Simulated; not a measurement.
## Molecular dynamics of Mo₆S₁₂NF₃

input.yaml

```yaml
accuracy: low
crystal:
  lattice:
    - [5.475013, 0.0, 0.0]
    - [-2.737506, 12.396169, 0.0]
    - [0.0, 0.0, 19.303065]
  atoms:
    - { symbol: Mo, position: [0.2103653, 0.754064, 0.0617535] }
    - { symbol: Mo, position: [0.2977627, 0.262192, 0.1023584] }
    - { symbol: S, position: [0.0246837, 0.3827006, 0.0924102] }
    - { symbol: S, position: [0.603953, 0.8745726, 0.0518052] }
    - { symbol: S, position: [0.904175, 0.1416834, 0.1123067] }
    - { symbol: S, position: [0.4834443, 0.6335554, 0.0717017] }
    - { symbol: Mo, position: [0.7184933, 0.77032, 0.1429634] }
    - { symbol: Mo, position: [0.8058907, 0.278448, 0.1835684] }
    - { symbol: S, position: [0.5328117, 0.3989567, 0.1736202] }
    - { symbol: S, position: [0.112081, 0.8908287, 0.1330152] }
    - { symbol: S, position: [0.412303, 0.1579394, 0.1935166] }
    - { symbol: S, position: [0.9915724, 0.6498114, 0.1529116] }
    - { symbol: Mo, position: [0.2266213, 0.786576, 0.2241734] }
    - { symbol: Mo, position: [0.3140187, 0.294704, 0.2647784] }
    - { symbol: S, position: [0.0409397, 0.4152127, 0.2548301] }
    - { symbol: S, position: [0.620209, 0.9070847, 0.2142252] }
    - { symbol: S, position: [0.920431, 0.1741954, 0.2747266] }
    - { symbol: S, position: [0.4997004, 0.6660674, 0.2341216] }
    - { symbol: "N", position: [0.5479772, 0.78132, 0.4749849] }
    - { symbol: F, position: [0.5649082, 0.6752125, 0.4856309] }
    - { symbol: F, position: [0.760945, 0.8611419, 0.4856309] }
    - { symbol: F, position: [0.3180783, 0.8076055, 0.4856309] }
basis:
  ecutwfc: 420.0
kpoints:
  mp_grid: { grid: [2, 1, 1] }
hamiltonian:
  xc: pbe
  pseudopotentials: { kind: paw, paw: { folder: soft_1 } }
scf:
  occupations: { method: fermi_dirac, width: 0.05 }
  lower_state_search: "off"
md:
  timestep: 1
  n_steps: 300
  ensemble: nve
  initial_velocities: zero
  seed: 935626
  initial_site_velocities:
    - { site: 18, velocity: [0.0, 0.0, -0.005213] }
    - { site: 19, velocity: [0.0, 0.0, -0.005213] }
    - { site: 20, velocity: [0.0, 0.0, -0.005213] }
    - { site: 21, velocity: [0.0, 0.0, -0.005213] }
  constraints: [{ sites: [0, 3, 5] }]
```

Run as:

```bash
$ dft run input.yaml --threads 2 --pin off --max-ram 5120MiB --backend cpu --events-out ev --progress --plain --runs-dir out
```

It starts from an unrelaxed structure (largest force component 9.18 eV/Å).

Output, in part (step lines):

```
md step     0: t =     0.00 fs  T =    40.7 K  F+E_penalty+E_count = -43360.58092867 eV  E_kin = 0.099990 eV  conserved = -43360.48093880 eV  (14 SCF iters)
md step     1: t =     1.00 fs  T =    56.5 K  F+E_penalty+E_count = -43360.61967391 eV  E_kin = 0.138813 eV  conserved = -43360.48086115 eV  (8 SCF iters)
md step     2: t =     2.00 fs  T =   104.2 K  F+E_penalty+E_count = -43360.73679558 eV  E_kin = 0.255992 eV  conserved = -43360.48080348 eV  (9 SCF iters)
md step     3: t =     3.00 fs  T =   184.0 K  F+E_penalty+E_count = -43360.93298874 eV  E_kin = 0.451779 eV  conserved = -43360.48120976 eV  (9 SCF iters)
md step     4: t =     4.00 fs  T =   293.2 K  F+E_penalty+E_count = -43361.20250768 eV  E_kin = 0.720046 eV  conserved = -43360.48246194 eV  (9 SCF iters)
md step     5: t =     5.00 fs  T =   424.8 K  F+E_penalty+E_count = -43361.52772754 eV  E_kin = 1.043188 eV  conserved = -43360.48453960 eV  (7 SCF iters)
md step     6: t =     6.00 fs  T =   566.7 K  F+E_penalty+E_count = -43361.87888300 eV  E_kin = 1.391809 eV  conserved = -43360.48707402 eV  (5 SCF iters)
md step     7: t =     7.00 fs  T =   704.2 K  F+E_penalty+E_count = -43362.21896478 eV  E_kin = 1.729398 eV  conserved = -43360.48956727 eV  (7 SCF iters)
[... lines left out ...]
md step   300: t =   300.00 fs  T =   628.1 K  F+E_penalty+E_count = -43362.02683670 eV  E_kin = 1.542634 eV  conserved = -43360.48420287 eV  (8 SCF iters)
```

The steps, from the saved trajectory:

| time (fs) | T (K) | potential energy less start (eV) | conserved less start (meV/atom) |
| --- | --- | --- | --- |
| 0 | 41 | 0.000 | 0.00 |
| 10 | 958 | -2.265 | -0.53 |
| 20 | 541 | -1.231 | -0.08 |
| 30 | 1249 | -2.985 | -0.78 |
| 40 | 1174 | -2.794 | -0.48 |
| 50 | 977 | -2.303 | -0.13 |
| 60 | 698 | -1.618 | -0.13 |
| 70 | 938 | -2.211 | -0.31 |
| 80 | 1025 | -2.421 | -0.17 |
| 90 | 902 | -2.121 | -0.25 |
| 100 | 691 | -1.602 | -0.20 |
| 110 | 873 | -2.048 | -0.19 |
| 120 | 744 | -1.735 | -0.30 |
| 130 | 432 | -0.964 | -0.12 |
| 140 | 883 | -2.072 | -0.18 |
| 150 | 1215 | -2.890 | -0.32 |
| 160 | 1166 | -2.776 | -0.56 |
| 170 | 641 | -1.476 | -0.08 |
| 180 | 1282 | -3.061 | -0.53 |
| 190 | 468 | -1.049 | -0.04 |
| 200 | 922 | -2.173 | -0.37 |
| 210 | 539 | -1.225 | -0.10 |
| 220 | 918 | -2.169 | -0.62 |
| 230 | 984 | -2.329 | -0.53 |
| 240 | 806 | -1.882 | -0.14 |
| 250 | 799 | -1.866 | -0.22 |
| 260 | 927 | -2.184 | -0.28 |
| 270 | 603 | -1.384 | -0.11 |
| 280 | 769 | -1.792 | -0.21 |
| 290 | 752 | -1.752 | -0.21 |
| 300 | 628 | -1.446 | -0.15 |

The run went to its last step. The conserved energy stayed within 0.79 meV per atom of its start (net change -0.15 meV per atom), so the integration is sound. A run of 0.3 ps of so small a system gives no equilibrium averages. Limits of this set-up: coarse k mesh, thin slab, slab without dipole correction, no dispersion correction for a molecule that may bind weakly, low accuracy level.

Mean squared displacements from the first frame to the last: Mo 0.09 Å², S 0.06 Å², N 4.80 Å², F 2.43 Å².

Last frame:

```xyz
22
Lattice="5.4750 0.0000 0.0000 -2.7375 12.3962 0.0000 0.0000 0.0000 19.3031" Properties=species:S:1:pos:R:3
Mo -0.912 9.348 1.192
Mo 0.862 3.311 2.303
S -0.662 4.864 1.644
S 0.912 10.841 1.000
S 4.767 1.656 2.023
S 0.912 7.854 1.384
Mo 1.887 9.554 2.878
Mo 3.707 3.491 3.554
S 2.004 5.201 3.264
S -1.784 11.153 2.445
S 2.053 1.663 3.653
S 3.640 7.910 2.954
Mo -0.682 9.681 3.929
Mo 0.831 3.547 4.700
S -0.753 5.202 5.135
S 0.992 11.181 4.471
S 4.625 2.096 5.335
S 0.919 8.243 4.707
N 1.030 9.899 6.994
F 1.003 8.045 7.957
F 1.716 10.849 7.953
F -0.190 10.037 7.650
```

The run took 40 min on 2 threads of Arm Neoverse V2, on a shared host, peak memory 2 GiB.
